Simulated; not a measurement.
# The series with 47 electrons, Pr¹²⁺ to Md⁵⁴⁺

What does a rising nuclear charge do to the levels of a fixed set of electrons? The series is run ion by ion, each ion in its NIST ground configuration.

The numbers are computed with a radial shooting solver on a logarithmic mesh, Libxc functionals (scalar-relativistic Kohn-Sham, SCAN, spin-polarised, spherical densities, finite nucleus; open shells are filled with parallel spins first), except any that are marked as measured or tabulated.

## 1. The atom as given

- electrons: 47
- ions: Pr¹²⁺, Sm¹⁵⁺, Tb¹⁸⁺, Er²¹⁺, Lu²⁴⁺, W²⁷⁺, Ir³⁰⁺, Hg³³⁺, Bi³⁶⁺, Rn³⁹⁺, Ac⁴²⁺, U⁴⁵⁺, Am⁴⁸⁺, Cf⁵¹⁺, Md⁵⁴⁺
- configuration: NIST ground configuration of each

In the logs a row gives level, spin channel, occupation and eigenvalue; Etot, Ekin, Encl (electron-nucleus), Eh (Hartree) and Exc are energies, all in hartree; err is the last residual, it the number of iterations.

## 2. Pr¹²⁺, [Kr] 4d10 5s1

The run's settings:

```text
Z 59
configuration [Kr] 4d10 5s1 5p0 6s0 4f0
relativity scalar-relativistic
functional scan,scan
spin polarised
nucleus finite rms 4.8919 fm
c 137.035999084
```

The log of the run:

```text
1s      1   1.0000       -1546.98684585
2s      1   1.0000        -256.25524797
2p      1   3.0000        -229.97469906
3s      1   1.0000         -61.83418726
3p      1   3.0000         -53.44349572
3d      1   5.0000         -41.68955917
4s      1   1.0000         -18.46827744
4p      1   3.0000         -15.66045386
4d      1   5.0000         -11.61619870
5s      1   1.0000          -7.73103867
5p      1   0.0000         -11.13666914
6s      1   0.0000          -6.41014058
4f      1   0.0000         -16.91836283
1s      2   1.0000       -1546.97955756
2s      2   1.0000        -256.25007097
2p      2   3.0000        -229.96902191
3s      2   1.0000         -61.83056216
3p      2   3.0000         -53.43846396
3d      2   5.0000         -41.68337760
4s      2   1.0000         -18.45531985
4p      2   3.0000         -15.64735788
4d      2   5.0000         -11.59544953
5s      2   0.0000         -12.34109713
5p      2   0.0000         -11.13666914
6s      2   0.0000          -6.41014058
4f      2   0.0000         -16.91836283
Etot -9199.508075874364
Ekin 9772.881528885644
Encl -21942.04140196762
Eh 3179.3271137526876
Exc -209.67531654507587
err 0.010295869901276435
it 170
```

The cycle did not converge; nothing is taken from this run.

## 3. Sm¹⁵⁺, [Kr] 4d10 4f1

The run's settings:

```text
Z 62
configuration [Kr] 4d10 4f1 5s0 5p0 5d0
relativity scalar-relativistic
functional scan,scan
spin polarised
nucleus finite rms 5.0819 fm
c 137.035999084
```

The log of the run:

```text
1s      1   1.0000       -1729.43957730
2s      1   1.0000        -293.09887414
2p      1   3.0000        -262.55455803
3s      1   1.0000         -73.68144050
3p      1   3.0000         -64.05735299
3d      1   5.0000         -51.04694202
4s      1   1.0000         -23.60801246
4p      1   3.0000         -20.34192278
4d      1   5.0000         -15.72706352
4f      1   1.0000         -10.63928522
5s      1   0.0000         -10.44206367
5p      1   0.0000          -9.28765043
5d      1   0.0000          -7.64601203
1s      2   1.0000       -1729.43978669
2s      2   1.0000        -293.09813444
2p      2   3.0000        -262.55413901
3s      2   1.0000         -73.65556874
3p      2   3.0000         -64.03084226
3d      2   5.0000         -51.02544411
4s      2   1.0000         -23.54935865
4p      2   3.0000         -20.28392489
4d      2   5.0000         -15.66780259
4f      2   0.0000         -10.57357971
5s      2   0.0000         -10.38552617
5p      2   0.0000          -9.22995274
5d      2   0.0000          -7.59140660
Etot -10359.617552277976
Ekin 11077.85073374015
Encl -24660.82275230879
Eh 3448.7894339552995
Exc -225.4349676646318
err 4.912326945918433e-06
it 11
```

The top filled level is 4f up, -289.51 eV.

## 4. Tb¹⁸⁺, [Kr] 4d10 4f1

The run's settings:

```text
Z 65
configuration [Kr] 4d10 4f1 5s0 5p0 5d0
relativity scalar-relativistic
functional scan,scan
spin polarised
nucleus finite rms 5.06 fm
c 137.035999084
```

The log of the run:

```text
1s      1   1.0000       -1924.60910668
2s      1   1.0000        -333.51297244
2p      1   3.0000        -298.01081034
3s      1   1.0000         -87.20852051
3p      1   3.0000         -76.17626061
3d      1   5.0000         -61.81726965
4s      1   1.0000         -29.72376720
4p      1   3.0000         -25.92577517
4d      1   5.0000         -20.69547128
4f      1   1.0000         -14.93208166
5s      1   0.0000         -13.79754672
5p      1   0.0000         -12.39119333
5d      1   0.0000         -10.42792225
1s      2   1.0000       -1924.60930891
2s      2   1.0000        -333.51177266
2p      2   3.0000        -298.01003272
3s      2   1.0000         -87.17561876
3p      2   3.0000         -76.14251896
3d      2   5.0000         -61.79006904
4s      2   1.0000         -29.65766256
4p      2   3.0000         -25.86104091
4d      2   5.0000         -20.62963500
4f      2   0.0000         -14.85860898
5s      2   0.0000         -13.74128279
5p      2   0.0000         -12.33377387
5d      2   0.0000         -10.37267649
Etot -11599.116877226717
Ekin 12491.870008209458
Encl -27553.590671683538
Eh 3703.387730758558
Exc -240.78394451119422
err 3.7276875388953865e-06
it 11
```

The top filled level is 4f up, -406.32 eV.

## 5. Er²¹⁺, [Kr] 4d10 4f1

The run's settings:

```text
Z 68
configuration [Kr] 4d10 4f1 5s0 5p0 5d0
relativity scalar-relativistic
functional scan,scan
spin polarised
nucleus finite rms 5.2516 fm
c 137.035999084
```

The log of the run:

```text
1s      1   1.0000       -2132.64173353
2s      1   1.0000        -377.30664379
2p      1   3.0000        -336.05967527
3s      1   1.0000        -102.07663670
3p      1   3.0000         -89.43595474
3d      1   5.0000         -73.62788366
4s      1   1.0000         -36.53425137
4p      1   3.0000         -32.13613703
4d      1   5.0000         -26.25716600
4f      1   1.0000         -19.82626262
5s      1   0.0000         -17.57838598
5p      1   0.0000         -15.89223186
5d      1   0.0000         -13.59495203
1s      2   1.0000       -2132.64193124
2s      2   1.0000        -377.30497122
2p      2   3.0000        -336.05852288
3s      2   1.0000        -102.03692872
3p      2   3.0000         -89.39513009
3d      2   5.0000         -73.59513061
4s      2   1.0000         -36.46166137
4p      2   3.0000         -32.06556933
4d      2   5.0000         -26.18530230
4f      2   0.0000         -19.74472785
5s      2   0.0000         -17.52158452
5p      2   0.0000         -15.83419372
5d      2   0.0000         -13.53825871
Etot -12919.135260771975
Ekin 14019.895338212877
Encl -30641.6392859963
Eh 3958.9054140795606
Exc -256.29672706810766
err 1.7576085928214603e-06
it 12
```

4f up is the highest filled level (-539.50 eV).

## 6. Lu²⁴⁺, [Kr] 4d10 4f1

The run's settings:

```text
Z 71
configuration [Kr] 4d10 4f1 5s0 5p0 5d0
relativity scalar-relativistic
functional scan,scan
spin polarised
nucleus finite rms 5.37 fm
c 137.035999084
```

The log of the run:

```text
1s      1   1.0000       -2354.08858669
2s      1   1.0000        -424.63568568
2p      1   3.0000        -376.73069616
3s      1   1.0000        -118.32465959
3p      1   3.0000        -103.84258444
3d      1   5.0000         -86.47405196
4s      1   1.0000         -44.05079096
4p      1   3.0000         -38.97328108
4d      1   5.0000         -32.40802537
4f      1   1.0000         -25.31007908
5s      1   0.0000         -21.78872128
5p      1   0.0000         -19.78958129
5d      1   0.0000         -17.14319343
1s      2   1.0000       -2354.08878200
2s      2   1.0000        -424.63353680
2p      2   3.0000        -376.72915666
3s      2   1.0000        -118.27839358
3p      2   3.0000        -103.79482016
3d      2   5.0000         -86.43575149
4s      2   1.0000         -43.97225161
4p      2   3.0000         -38.89740910
4d      2   5.0000         -32.33045273
4f      2   0.0000         -25.22044262
5s      2   0.0000         -21.73084099
5p      2   0.0000         -19.73035716
5d      2   0.0000         -17.08459259
Etot -14321.74371640666
Ekin 15669.73403066958
Encl -33935.27547124636
Eh 4215.799769602575
Exc -272.0020454324565
err 1.4203571197364483e-06
it 12
```

4f up is the highest filled level (-688.72 eV).

## 7. W²⁷⁺, [Kr] 4d10 4f1

The run's settings:

```text
Z 74
configuration [Kr] 4d10 4f1 5s0 5p0 5d0
relativity scalar-relativistic
functional scan,scan
spin polarised
nucleus finite rms 5.3658 fm
c 137.035999084
```

The log of the run:

```text
1s      1   1.0000       -2589.55754768
2s      1   1.0000        -475.67763824
2p      1   3.0000        -420.05794536
3s      1   1.0000        -135.99985896
3p      1   3.0000        -119.40598722
3d      1   5.0000        -100.35367872
4s      1   1.0000         -52.28912933
4p      1   3.0000         -46.44006244
4d      1   5.0000         -39.14609615
4f      1   1.0000         -31.37646040
5s      1   0.0000         -26.43505192
5p      1   0.0000         -24.08375335
5d      1   0.0000         -21.07047362
1s      2   1.0000       -2589.55774197
2s      2   1.0000        -475.67501555
2p      2   3.0000        -420.05600721
3s      2   1.0000        -135.94730337
3p      2   3.0000        -119.35142256
3d      2   5.0000        -100.31004230
4s      2   1.0000         -52.20492480
4p      2   3.0000         -46.35920670
4d      2   5.0000         -39.06301438
4f      2   0.0000         -31.27865517
5s      2   0.0000         -26.37570783
5p      2   0.0000         -24.02295630
5d      2   0.0000         -21.00967284
Etot -15809.225945136792
Ekin 17450.26644419282
Encl -37446.00221489358
Eh 4474.436696975252
Exc -287.92687141128255
err 1.3440964009367361e-06
it 12
```

Highest occupied level: 4f up at -853.80 eV.

## 8. Ir³⁰⁺, [Kr] 4d10 4f1

The run's settings:

```text
Z 77
configuration [Kr] 4d10 4f1 5s0 5p0 5d0
relativity scalar-relativistic
functional scan,scan
spin polarised
nucleus finite rms 5.4032 fm
c 137.035999084
```

The log of the run:

```text
1s      1   1.0000       -2839.66471759
2s      1   1.0000        -530.62551909
2p      1   3.0000        -466.07941256
3s      1   1.0000        -155.15569792
3p      1   3.0000        -136.13870542
3d      1   5.0000        -115.26654623
4s      1   1.0000         -61.26816266
4p      1   3.0000         -54.54103847
4d      1   5.0000         -46.47075526
4f      1   1.0000         -38.02052168
5s      1   0.0000         -31.52560327
5p      1   0.0000         -28.77638543
5d      1   0.0000         -25.37569464
1s      2   1.0000       -2839.66491190
2s      2   1.0000        -530.62243454
2p      2   3.0000        -466.07706913
3s      2   1.0000        -155.09713428
3p      2   3.0000        -136.07747203
3d      2   5.0000        -115.21761426
4s      2   1.0000         -61.17840925
4p      2   3.0000         -54.45538828
4d      2   5.0000         -46.38229386
4f      2   0.0000         -37.91455071
5s      2   0.0000         -31.46450746
5p      2   0.0000         -28.71373690
5d      2   0.0000         -25.31249366
Etot -17383.962342776584
Ekin 19370.954447446307
Encl -41185.949066657515
Eh 4735.12891379521
Exc -304.0966373605825
err 1.358957886272628e-06
it 12
```

4f up is the highest filled level (-1034.6 eV).

## 9. Hg³³⁺, [Kr] 4d10 4f1

The run's settings:

```text
Z 80
configuration [Kr] 4d10 4f1 5s0 5p0 5d0
relativity scalar-relativistic
functional scan,scan
spin polarised
nucleus finite rms 5.4648 fm
c 137.035999084
```

The log of the run:

```text
1s      1   1.0000       -3105.14216017
2s      1   1.0000        -589.70438953
2p      1   3.0000        -514.83615256
3s      1   1.0000        -175.85521631
3p      1   3.0000        -154.05536614
3d      1   5.0000        -131.21354167
4s      1   1.0000         -71.01059247
4p      1   3.0000         -63.28201811
4d      1   5.0000         -54.38227226
4f      1   1.0000         -45.23894978
5s      1   0.0000         -37.07046827
5p      1   0.0000         -33.86994463
5d      1   0.0000         -30.05848921
1s      2   1.0000       -3105.14235521
2s      2   1.0000        -589.70086188
2p      2   3.0000        -514.83339987
3s      2   1.0000        -175.79094000
3p      2   3.0000        -153.98758874
3d      2   5.0000        -131.15939738
4s      2   1.0000         -70.91529533
4p      2   3.0000         -63.19168117
4d      2   5.0000         -54.28851913
4f      2   0.0000         -45.12483422
5s      2   0.0000         -37.00739410
5p      2   0.0000         -33.80523384
5d      2   0.0000         -29.99274194
Etot -19048.698227856865
Ekin 21443.176796294105
Encl -45169.50654319093
Eh 4998.170624978901
Exc -320.53910593893886
err 1.5266903480560758e-06
it 12
```

The top filled level is 4f up, -1231.0 eV.

[end of part 1 of 2]

Timing: 15 timed runs behind this (1 unconverged or failed) lasted 0.15 to 1.9 s of wall time each (median 0.17 s), on one thread (processor not recorded).
